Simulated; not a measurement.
ZrIn: the effect of functional

ZrIn:

```
In Zr
1.0
     3.14065    0.00000    0.00000
     0.00000    3.14065    0.00000
     0.00000    0.00000    4.45410
In Zr
1 1
Direct
  0.50000 0.50000 0.50000
  0.00000 0.00000 0.00000
```

The cell comes from a database or a generator and needn't be the stable form of this composition.

Alike in all runs:

| Property | Result |
| --- | --- |
| Program | unnamed code |
| Task | band structure |
| Potentials or basis | built-in PAW |
| k mesh | 5 × 5 × 4 |
| Occupations | fermi-dirac, width 0.05 eV |
| Spin | no spin polarisation |

Q: One run gave: pressure -3.2 GPa. Which functional did it use?
A. PBEsol
B. LDA
C. r2SCAN

A: A.

```tsv
functional	cutoff	pressure (GPa)
LDA	420 eV (not typed: the program's choice for these potentials)	-6.1
PBEsol	420 eV (not typed: the program's choice for these potentials)	-3.2
r2SCAN	500 eV (not typed: the program's choice for these potentials)	-0.1
```

Caveats: all runs use coarse meshes; the PAW data sets come from PBE, with cores solved anew for the run's functional, which leaves a small shift of forces and pressure.

Wall time of the runs with 2 atoms in the input: PBEsol band structure, 1.4 s; LDA band structure, 1.9 s; r2SCAN band structure, 3 s. They ran on 2 threads of Arm Neoverse V2. Each time covers all that its run computed. The hosts were shared, and the program was a development build.
